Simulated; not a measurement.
**AlFH₄Si₂: single points with varied inputs**

Aim: run AlFH₄Si₂ under a spread of inputs, and see what each costs and gives.

The runs use an electronic-structure code, Gaussian basis; the settings change from run to run.

**1. The relaxed structure**

The structure was relaxed beforehand with PBE0-D4 in a triple-zeta def2 set.

SMILES `F[SiH]1[AlH][SiH2]1`, 8 atoms, charge 0, spin multiplicity 1.

Atoms are counted from 1 here; the program's logs count them from 0.

Bond lengths: F1–Si2 1.609 Å, Si2–Al3 2.409 Å, Si2–Si4 2.282 Å, Si2–H5 1.485 Å, Al3–Si4 2.347 Å, Al3–H6 1.583 Å, Si4–H7 1.496 Å, Si4–H8 1.585 Å. Angles: F1–Si2–Al3 129.2°, F1–Si2–Si4 127.3°, F1–Si2–H5 105.7°, Al3–Si2–Si4 60.0°, Al3–Si2–H5 116.8°, Si4–Si2–H5 111.9°, Si2–Al3–Si4 57.3°, Si2–Al3–H6 156.9°, Si4–Al3–H6 142.1°, Si2–Si4–Al3 62.7°, Si2–Si4–H7 142.7°, Si2–Si4–H8 89.5°, Al3–Si4–H7 150.4°, Al3–Si4–H8 54.8°, H7–Si4–H8 102.2°.

Geometry (Å):

```tsv
atom	x (Å)	y (Å)	z (Å)
F1	-1.8938	-1.5263	0.9280
Si2	-0.8630	-0.2904	0.9254
Al3	-0.2539	1.1796	-0.8833
Si4	1.2786	-0.2760	0.1366
H5	-0.9600	0.3160	2.2774
H6	-0.4709	2.0529	-2.1853
H7	2.5333	-1.0883	0.0851
H8	0.7217	-0.4245	-1.3395
```

**2. PBEsol/STO-3G**

Options: charge -1, multiplicity 2, D3(BJ) dispersion.

Input file in.yaml:

```yaml
crystal:
  periodic: [false, false, false]
  atoms:
    - {symbol: F, position_ang: [-1.893840, -1.526291, 0.928004]}
    - {symbol: Si, position_ang: [-0.863024, -0.290422, 0.925367]}
    - {symbol: Al, position_ang: [-0.253922, 1.179580, -0.883319]}
    - {symbol: Si, position_ang: [1.278615, -0.275952, 0.136572]}
    - {symbol: H, position_ang: [-0.959960, 0.315963, 2.277416]}
    - {symbol: H, position_ang: [-0.470860, 2.052903, -2.185289]}
    - {symbol: H, position_ang: [2.533344, -1.088331, 0.085067]}
    - {symbol: H, position_ang: [0.721748, -0.424451, -1.339518]}
basis:
  gaussian: {orbitals: STO-3G}
total_charge: -1
magnetization: {spin_polarized: true, initial_magnetization: 1}
hamiltonian: {xc: {name: PBEsol}, dispersion: d3bj}
output: {forces: true}
```

Launch:

```sh
dft run in.yaml --threads 2 --pin off --events-out ev --progress --plain --max-ram 4352MiB
```

The log of the run, shortened:

```text
Functional definition: PBEsol
  name "PBEsol"
  cite "Perdew et al., Phys. Rev. Lett. 100, 136406 (2008) doi:10.1103/PhysRevLett.100.136406"
  cite "Perdew, Burke & Ernzerhof, Phys. Rev. Lett. 77, 3865 (1996) doi:10.1103/PhysRevLett.77.3865"
  parent pbesol
[...]
412 factors; integrals over basis functions are off by at most 4.2e-5 eV
[...]
mean field -24757.35489963 eV, -909.8160114235 hartree, gradient 2.2e-5 eV, S^2 0.752269; 4 other end points of the search recorded, 0 dependent functions left out
[...]
reference -24757.35492032 eV, -909.8160121840 hartree; 28, 27 occupied and 8, 9 virtual orbitals, 412 factors
Total energy: -24757.43987860 eV, -909.8191343431 hartree
Atom 0 at    -1.893840    -1.526291     0.928004 Å, force    -1.821536    -2.883133     0.589398 eV/Å
Atom 1 at    -0.863024    -0.290422     0.925367 Å, force     1.648554     2.422987    -2.466875 eV/Å
Atom 2 at    -0.253922     1.179580    -0.883319 Å, force     0.661897     2.046542     2.492778 eV/Å
Atom 3 at     1.278615    -0.275952     0.136572 Å, force     0.172813     1.873117     0.632266 eV/Å
Atom 4 at    -0.959960     0.315963     2.277416 Å, force     0.105204    -0.275784     0.063823 eV/Å
Atom 5 at    -0.470860     2.052903    -2.185289 Å, force    -0.431088    -1.206278    -1.004921 eV/Å
Atom 6 at     2.533344    -1.088331     0.085067 Å, force    -0.313989    -1.168113    -0.508179 eV/Å
Atom 7 at     0.721748    -0.424451    -1.339518 Å, force    -0.021855    -0.809339     0.201709 eV/Å
Dipole moment:    -0.427226    -0.390867     0.159802 e Å
```

Run time: 1.8 s. Hardware: 2 threads of Arm Neoverse V1, shared host.

Largest force 3.831 eV/Å, ⟨S²⟩ 0.752.

**3. revPBE0/6-31++G****

Set apart from the defaults: charge -1, multiplicity 2.

Edit in.yaml of step 2 so:

```diff
@@ -12,6 +12,6 @@
 basis:
-  gaussian: {orbitals: STO-3G}
+  gaussian: {orbitals: "6-31++G**"}
 total_charge: -1
 magnetization: {spin_polarized: true, initial_magnetization: 1}
-hamiltonian: {xc: {name: PBEsol}, dispersion: d3bj}
+hamiltonian: {xc: {name: revPBE0}}
 output: {forces: true}
```

Same command.

The log of the run, shortened:

```text
Functional definition: revPBE0
  name "revPBE0"
  cite "Zhang & Yang, Phys. Rev. Lett. 80, 890 (1998) doi:10.1103/PhysRevLett.80.890"
  cite "Adamo & Barone, J. Chem. Phys. 110, 6158 (1999) doi:10.1063/1.478522"
  cite "Perdew, Burke & Ernzerhof, Phys. Rev. Lett. 77, 3865 (1996) doi:10.1103/PhysRevLett.77.3865"
[...]
940 factors; integrals over basis functions are off by at most 1.3e-3 eV
[...]
mean field -25127.69054881 eV, -923.4255955083 hartree, gradient 1.8e-5 eV, S^2 0.760111; 8 other end points of the search recorded, 0 dependent functions left out
[...]
reference -25127.69060880 eV, -923.4255977130 hartree; 28, 27 occupied and 84, 85 virtual orbitals, 940 factors
Total energy: -25127.69060880 eV, -923.4255977130 hartree
Atom 0 at    -1.893840    -1.526291     0.928004 Å, force    -1.172765    -1.465574     0.283669 eV/Å
Atom 1 at    -0.863024    -0.290422     0.925367 Å, force     0.987942     1.303736    -0.768779 eV/Å
Atom 2 at    -0.253922     1.179580    -0.883319 Å, force    -0.716762     1.155056     0.139610 eV/Å
Atom 3 at     1.278615    -0.275952     0.136572 Å, force     0.883480    -0.363360     0.478633 eV/Å
Atom 4 at    -0.959960     0.315963     2.277416 Å, force    -0.081111    -0.032243     0.287366 eV/Å
Atom 5 at    -0.470860     2.052903    -2.185289 Å, force    -0.079287    -0.072654    -0.386857 eV/Å
Atom 6 at     2.533344    -1.088331     0.085067 Å, force     0.099169    -0.273242    -0.063166 eV/Å
Atom 7 at     0.721748    -0.424451    -1.339518 Å, force     0.079334    -0.251718     0.029523 eV/Å
Dipole moment:    -0.098879    -0.563304     0.388514 e Å
```

Run time: 14 s. Hardware: 2 threads of Arm Neoverse V1, shared host; peak memory 0.31 GiB.

Largest force 1.898 eV/Å, ⟨S²⟩ 0.760.

**4. PBE0/STO-3G**

Options: multiplicity 3, high accuracy.

Edit in.yaml of step 3 so:

```diff
@@ -12,6 +12,5 @@
 basis:
-  gaussian: {orbitals: "6-31++G**"}
-total_charge: -1
-magnetization: {spin_polarized: true, initial_magnetization: 1}
-hamiltonian: {xc: {name: revPBE0}}
-output: {forces: true}
+  gaussian: {orbitals: STO-3G}
+magnetization: {spin_polarized: true, initial_magnetization: 2}
+hamiltonian: {xc: {name: PBE0}}
+accuracy: high
```

The command is unchanged.

The log of the run, shortened:

```text
Functional definition: PBE0
  name "PBE0"
  cite "Adamo & Barone, J. Chem. Phys. 110, 6158 (1999) doi:10.1063/1.478522"
  cite "Perdew, Burke & Ernzerhof, Phys. Rev. Lett. 77, 3865 (1996) doi:10.1103/PhysRevLett.77.3865"
  parent pbe
[...]
729 factors; integrals over basis functions are off by at most 1.6e-8 eV
[...]
mean field -24814.06294854 eV, -911.8999937829 hartree, gradient 3.2e-8 eV, S^2 2.002944; 4 other end points of the search recorded, 0 dependent functions left out
reference -24814.06295026 eV, -911.8999938463 hartree; 28, 26 occupied and 8, 10 virtual orbitals, 729 factors
Total energy: -24814.06295026 eV, -911.8999938463 hartree
```

Wall time 3.9 s (2 threads of Arm Neoverse V1, shared host).

⟨S²⟩ 2.003.

**5. r2SCANh/aug-cc-pVDZ**

Edit in.yaml of step 4 so:

```diff
@@ -12,5 +12,3 @@
 basis:
-  gaussian: {orbitals: STO-3G}
-magnetization: {spin_polarized: true, initial_magnetization: 2}
-hamiltonian: {xc: {name: PBE0}}
-accuracy: high
+  gaussian: {orbitals: aug-cc-pVDZ}
+hamiltonian: {xc: {name: r2SCANh}}
```

Launched as before.

The log of the run, shortened:

```text
Functional definition: r2SCANh
  name "r2SCANh"
  cite "Bursch, Neugebauer, Ehlert & Grimme, J. Chem. Phys. 156, 134105 (2022) doi:10.1063/5.0086040"
  cite "Furness, Kaplan, Ning, Perdew & Sun, J. Phys. Chem. Lett. 11, 8208 (2020) doi:10.1021/acs.jpclett.0c02405"
  cite "Furness, Kaplan, Ning, Perdew & Sun, J. Phys. Chem. Lett. 11, 9248 (2020) doi:10.1021/acs.jpclett.0c03077"
  parent r2scan
[...]
1420 factors; their error is unknown
[...]
mean field -25130.71738155 eV, -923.5368295599 hartree, gradient 1.8e-5 eV, S^2 0.000000; 0 other end points of the search recorded, 0 dependent functions left out
reference -25130.71740749 eV, -923.5368305131 hartree; 27, 27 occupied and 113, 113 virtual orbitals, 1420 factors
Total energy: -25130.71740749 eV, -923.5368305131 hartree
```

Wall time 7.5 s (2 threads of Arm Neoverse V1, shared host); peak memory 0.33 GiB.

**6. r2SCAN50/aug-cc-pVTZ**

Set apart from the defaults: finite nuclei, D3(BJ) with three-body dispersion.

Edit in.yaml of step 5 so:

```diff
@@ -12,3 +12,4 @@
 basis:
-  gaussian: {orbitals: aug-cc-pVDZ}
-hamiltonian: {xc: {name: r2SCANh}}
+  gaussian: {orbitals: aug-cc-pVTZ, nuclear_model: gaussian}
+hamiltonian: {xc: {name: r2SCAN50}, dispersion: d3bjatm}
+output: {forces: true}
```

The command is unchanged.

The log of the run, shortened:

```text
Functional definition: r2SCAN50
  name "r2SCAN50"
  cite "Bursch, Neugebauer, Ehlert & Grimme, J. Chem. Phys. 156, 134105 (2022) doi:10.1063/5.0086040"
  cite "Furness, Kaplan, Ning, Perdew & Sun, J. Phys. Chem. Lett. 11, 8208 (2020) doi:10.1021/acs.jpclett.0c02405"
  cite "Furness, Kaplan, Ning, Perdew & Sun, J. Phys. Chem. Lett. 11, 9248 (2020) doi:10.1021/acs.jpclett.0c03077"
  parent r2scan
[...]
1599 factors; their error is unknown
[...]
mean field -25131.61387873 eV, -923.5697752236 hartree, gradient 5.1e-5 eV, S^2 0.000000; 0 other end points of the search recorded, 0 dependent functions left out
[...]
reference -25131.61389445 eV, -923.5697758013 hartree; 27, 27 occupied and 261, 261 virtual orbitals, 1599 factors
Total energy: -25131.68637159 eV, -923.5724392870 hartree
Atom 0 at    -1.893840    -1.526291     0.928004 Å, force     0.252002     0.292487     0.002817 eV/Å
Atom 1 at    -0.863024    -0.290422     0.925367 Å, force    -0.155300    -0.145984     0.095571 eV/Å
Atom 2 at    -0.253922     1.179580    -0.883319 Å, force     0.037599    -0.048829    -0.077283 eV/Å
Atom 3 at     1.278615    -0.275952     0.136572 Å, force     0.028789    -0.093041    -0.153384 eV/Å
Atom 4 at    -0.959960     0.315963     2.277416 Å, force    -0.000825    -0.089932    -0.172896 eV/Å
Atom 5 at    -0.470860     2.052903    -2.185289 Å, force     0.021768    -0.078821     0.155533 eV/Å
Atom 6 at     2.533344    -1.088331     0.085067 Å, force    -0.180661     0.128042     0.035401 eV/Å
Atom 7 at     0.721748    -0.424451    -1.339518 Å, force    -0.003374     0.036077     0.114241 eV/Å
Dipole moment:     0.232641     0.315050    -0.112482 e Å
```

Run time: 22 s. Hardware: 2 threads of Arm Neoverse V1, shared host; peak memory 1.1 GiB.

Largest force 0.386 eV/Å, dipole 1.96 D.

**7. B2PLYP/def2-mTZVP**

Options: atoms shaken by 0.15 Å, density fitting with cc-pVTZ-jkfit, relativity set to none, the search for lower states set to full.

Input file in.yaml:

```yaml
crystal:
  periodic: [false, false, false]
  atoms:
    - {symbol: F, position_ang: [-1.896916, -1.720768, 0.724724]}
    - {symbol: Si, position_ang: [-0.991887, -0.460733, 0.958553]}
    - {symbol: Al, position_ang: [-0.075518, 1.113469, -0.995791]}
    - {symbol: Si, position_ang: [1.224262, 0.019241, 0.127897]}
    - {symbol: H, position_ang: [-1.216531, 0.132042, 2.528057]}
    - {symbol: H, position_ang: [-0.352530, 1.796041, -2.003785]}
    - {symbol: H, position_ang: [2.344132, -1.051591, 0.044383]}
    - {symbol: H, position_ang: [0.890059, -0.578949, -1.410275]}
basis:
  gaussian: {orbitals: def2-mTZVP, fitting: {mean_field: cc-pVTZ-jkfit}}
hamiltonian: {xc: {name: B2PLYP}, pseudopotentials: {relativity: none}}
scf: {lower_state_search: full}
output: {forces: true}
```

Launched as before.

The log of the run, shortened:

```text
Functional definition: B2PLYP
  name "B2PLYP"
  cite "Grimme, J. Chem. Phys. 124, 034108 (2006) doi:10.1063/1.2148954"
  cite "Becke, Phys. Rev. A 38, 3098 (1988) doi:10.1103/PhysRevA.38.3098"
  cite "Lee, Yang & Parr, Phys. Rev. B 37, 785 (1988) doi:10.1103/PhysRevB.37.785"
[...]
562 factors; integrals over basis functions are off by at most 2.5e-1 eV
[...]
mean field -25115.59515431 eV, -922.9810979591 hartree, gradient 6.8e-6 eV, S^2 0.000000; 0 other end points of the search recorded, 0 dependent functions left out
16 core orbitals not correlated: weight in the atoms' cores, before any rotation towards them, 1.000 or more for the frozen orbitals, at most 0.000 for the correlated occupied ones
reference -25115.59533059 eV, -922.9811044373 hartree; 11, 11 occupied and 70, 70 virtual orbitals, 562 factors
second order -14.24590368 eV of doubles, -0.00000000 eV of singles
[...]
Total energy: -25119.44172458 eV, -923.1224568093 hartree
Atom 0 at    -1.896916    -1.720768     0.724724 Å, force    -0.781493    -1.550265    -0.106914 eV/Å
Atom 1 at    -0.991887    -0.460733     0.958553 Å, force     1.820158     3.865154     0.856130 eV/Å
Atom 2 at    -0.075518     1.113469    -0.995791 Å, force    -2.187246    -2.999361     5.243886 eV/Å
Atom 3 at     1.224262     0.019241     0.127897 Å, force     3.380055    -5.439954     2.847404 eV/Å
Atom 4 at    -1.216531     0.132042     2.528057 Å, force     0.294157    -0.920801    -2.301942 eV/Å
Atom 5 at    -0.352530     1.796041    -2.003785 Å, force    -1.845497     5.026481    -7.574050 eV/Å
Atom 6 at     2.344132    -1.051591     0.044383 Å, force     0.019348     0.980784     0.262674 eV/Å
Atom 7 at     0.890059    -0.578949    -1.410275 Å, force    -0.699482     1.037962     0.772811 eV/Å
Dipole moment:     0.275506     0.399336    -0.177391 e Å
```

It took 5.5 s on 2 threads of Arm Neoverse V1, shared host.

Largest force 9.276 eV/Å, dipole 2.48 D.

**8. revPBE0/aug-cc-pVDZ**

Input file in.yaml:

```yaml
crystal:
  periodic: [false, false, false]
  atoms:
    - {symbol: F, position_ang: [-1.893840, -1.526291, 0.928004]}
    - {symbol: Si, position_ang: [-0.863024, -0.290422, 0.925367]}
    - {symbol: Al, position_ang: [-0.253922, 1.179580, -0.883319]}
    - {symbol: Si, position_ang: [1.278615, -0.275952, 0.136572]}
    - {symbol: H, position_ang: [-0.959960, 0.315963, 2.277416]}
    - {symbol: H, position_ang: [-0.470860, 2.052903, -2.185289]}
    - {symbol: H, position_ang: [2.533344, -1.088331, 0.085067]}
    - {symbol: H, position_ang: [0.721748, -0.424451, -1.339518]}
basis:
  gaussian: {orbitals: aug-cc-pVDZ}
hamiltonian: {xc: {name: revPBE0}}
```

The command is unchanged.

The log of the run, shortened:

```text
Functional definition: revPBE0
  name "revPBE0"
  cite "Zhang & Yang, Phys. Rev. Lett. 80, 890 (1998) doi:10.1103/PhysRevLett.80.890"
  cite "Adamo & Barone, J. Chem. Phys. 110, 6158 (1999) doi:10.1063/1.478522"
  cite "Perdew, Burke & Ernzerhof, Phys. Rev. Lett. 77, 3865 (1996) doi:10.1103/PhysRevLett.77.3865"
[...]
1470 factors; their error is unknown
[...]
mean field -25128.76162456 eV, -923.4649568161 hartree, gradient 1.8e-5 eV, S^2 0.000000; 0 other end points of the search recorded, 0 dependent functions left out
reference -25128.76170181 eV, -923.4649596552 hartree; 27, 27 occupied and 113, 113 virtual orbitals, 1470 factors
Total energy: -25128.76170181 eV, -923.4649596552 hartree
```

Run time: 4.1 s. Hardware: 2 threads of Arm Neoverse V1, shared host; peak memory 0.3 GiB.

**9. PBE/def2-mTZVP**

Options: finite nuclei, D3(BJ) with three-body dispersion.

Edit in.yaml of step 8 so:

```diff
@@ -12,3 +12,3 @@
 basis:
-  gaussian: {orbitals: aug-cc-pVDZ}
-hamiltonian: {xc: {name: revPBE0}}
+  gaussian: {orbitals: def2-mTZVP, nuclear_model: gaussian}
+hamiltonian: {xc: {name: PBE}, dispersion: d3bjatm}
```

Same command.

The log of the run:

```text
Functional definition: PBE
  name "PBE"
  cite "Perdew, Burke & Ernzerhof, Phys. Rev. Lett. 77, 3865 (1996) doi:10.1103/PhysRevLett.77.3865"
  parent pbe
  parameter kappa = 0.804
  parameter beta = 0.06672455060314922
  exchange = pbe_x(kappa = kappa, mu = beta*pi^2/3)
  correlation = pbe_c(beta = beta)
978 factors; their error is unknown
mean field evaluation 1: about -25117.5297 eV, gradient 3.9e1 eV
mean field evaluation 2: about -25108.7438 eV, gradient 8.4e1 eV
mean field evaluation 4: about -25120.8625 eV, gradient 3.3e0 eV
mean field evaluation 8: about -25120.8984 eV, gradient 1.3e-1 eV
mean field evaluation 16: about -25120.8794 eV, gradient 2.1e-4 eV
mean field -25120.87937028 eV, -923.1752893144 hartree, gradient 2.3e-5 eV, S^2 0.000000; 0 other end points of the search recorded, 0 dependent functions left out
reference -25120.87941772 eV, -923.1752910575 hartree; 27, 27 occupied and 70, 70 virtual orbitals, 978 factors
Total energy: -25121.06188699 eV, -923.1819966795 hartree
```

Run time: 1.5 s. Hardware: 2 threads of Arm Neoverse V1, shared host.

**10. BLYP/ANO-RCC-VTZP**

This run has charge -1, multiplicity 2, atoms shaken by 0.08 Å, a point charge of 2.00 e beside it, D4 dispersion, the search for lower states set to off.

Input file in.yaml:

```yaml
crystal:
  periodic: [false, false, false]
  atoms:
    - {symbol: F, position_ang: [-1.819763, -1.489931, 0.736677]}
    - {symbol: Si, position_ang: [-0.989257, -0.253811, 1.042846]}
    - {symbol: Al, position_ang: [-0.168027, 1.288546, -0.962566]}
    - {symbol: Si, position_ang: [1.304698, -0.285385, 0.026632]}
    - {symbol: H, position_ang: [-0.904828, 0.364216, 2.271341]}
    - {symbol: H, position_ang: [-0.472609, 2.154580, -2.103271]}
    - {symbol: H, position_ang: [2.636677, -1.047109, 0.031500]}
    - {symbol: H, position_ang: [0.714762, -0.416013, -1.190237]}
basis:
  gaussian: {orbitals: ANO-RCC-VTZP, point_charges: [{charge: 2.00, position_ang: [5.230, -0.292, 0.662]}]}
total_charge: -1
magnetization: {spin_polarized: true, initial_magnetization: 1}
hamiltonian: {xc: {name: BLYP}, dispersion: d4}
scf: {lower_state_search: off}
output: {forces: true}
```

The command is unchanged.

The log of the run, shortened:

```text
Functional definition: BLYP
  name "BLYP"
  cite "Becke, Phys. Rev. A 38, 3098 (1988) doi:10.1103/PhysRevA.38.3098"
  cite "Lee, Yang & Parr, Phys. Rev. B 37, 785 (1988) doi:10.1103/PhysRevB.37.785"
[...]
1490 factors; their error is unknown
[...]
mean field -25194.34956472 eV, -925.8752691598 hartree, gradient 8.5e-6 eV, S^2 0.751431; 0 other end points of the search recorded, 0 dependent functions left out
[...]
reference -25194.34998342 eV, -925.8752845468 hartree; 28, 27 occupied and 160, 161 virtual orbitals, 1490 factors
Total energy: -25194.83810725 eV, -925.8932227670 hartree
Relativity: scalar
Atom 0 at    -1.819763    -1.489931     0.736677 Å, force    -2.538343    -3.295166    -0.065101 eV/Å
Atom 1 at    -0.989257    -0.253811     1.042846 Å, force     3.888998     2.897565    -3.387060 eV/Å
Atom 2 at    -0.168027     1.288546    -0.962566 Å, force     0.207485    -1.309426     2.264046 eV/Å
Atom 3 at     1.304698    -0.285385     0.026632 Å, force     0.949099    -0.042840     4.155964 eV/Å
Atom 4 at    -0.904828     0.364216     2.271341 Å, force    -0.313016     0.590059     2.432937 eV/Å
Atom 5 at    -0.472609     2.154580    -2.103271 Å, force    -0.369084     1.024355    -1.548680 eV/Å
Atom 6 at     2.636677    -1.047109     0.031500 Å, force     3.794204     3.050932     0.933067 eV/Å
Atom 7 at     0.714762    -0.416013    -1.190237 Å, force    -1.217824    -1.025112    -3.600364 eV/Å
Dipole moment:    -5.723148     1.614147    -0.289274 e Å
Checks for a lower state left out: stability, starts, cluster_reference, orbital_swaps, neighbouring_geometries, increment
```

It took 10 s on 2 threads of Arm Neoverse V1, shared host; peak memory 0.35 GiB.

Largest force 5.915 eV/Å, ⟨S²⟩ 0.751.

**11. The runs in one table**

```tsv
level	charge	multiplicity	geometry	functions	energy (eV)	time
PBEsol/STO-3G	-1	2	relaxed	36	-24757.440	1.8 s
revPBE0/6-31++G**	-1	2	relaxed	112	-25127.691	14 s
PBE0/STO-3G	0	3	relaxed	36	-24814.063	3.9 s
r2SCANh/aug-cc-pVDZ	0	1	relaxed	140	-25130.717	7.5 s
r2SCAN50/aug-cc-pVTZ	0	1	relaxed	288	-25131.686	22 s
B2PLYP/def2-mTZVP	0	1	shaken	97	-25119.442	5.5 s
revPBE0/aug-cc-pVDZ	0	1	relaxed	140	-25128.762	4.1 s
PBE/def2-mTZVP	0	1	relaxed	97	-25121.062	1.5 s
BLYP/ANO-RCC-VTZP	-1	2	shaken, point charge	188	-25194.838	10 s
```

**12. What came out**

```
                                         quantity                       value
                                             runs                           9
                                         quickest       PBE/def2-mTZVP, 1.5 s
                                          slowest  r2SCAN50/aug-cc-pVTZ, 22 s
spread of total energies, same state and geometry                     10.6 eV
```

r2SCAN50/aug-cc-pVTZ took 14 times as long as PBE/def2-mTZVP. The jobs differ in tasks and options as well as level. The totals spread over 11 eV; they can't be compared across methods or bases. At the PBE0-D4/def2-TZVP geometry and in the same state, runs without warnings or point charges leave forces up to 0.39 eV/Å (r2SCAN50/aug-cc-pVTZ), against 9.3 eV/Å where the atoms were moved.
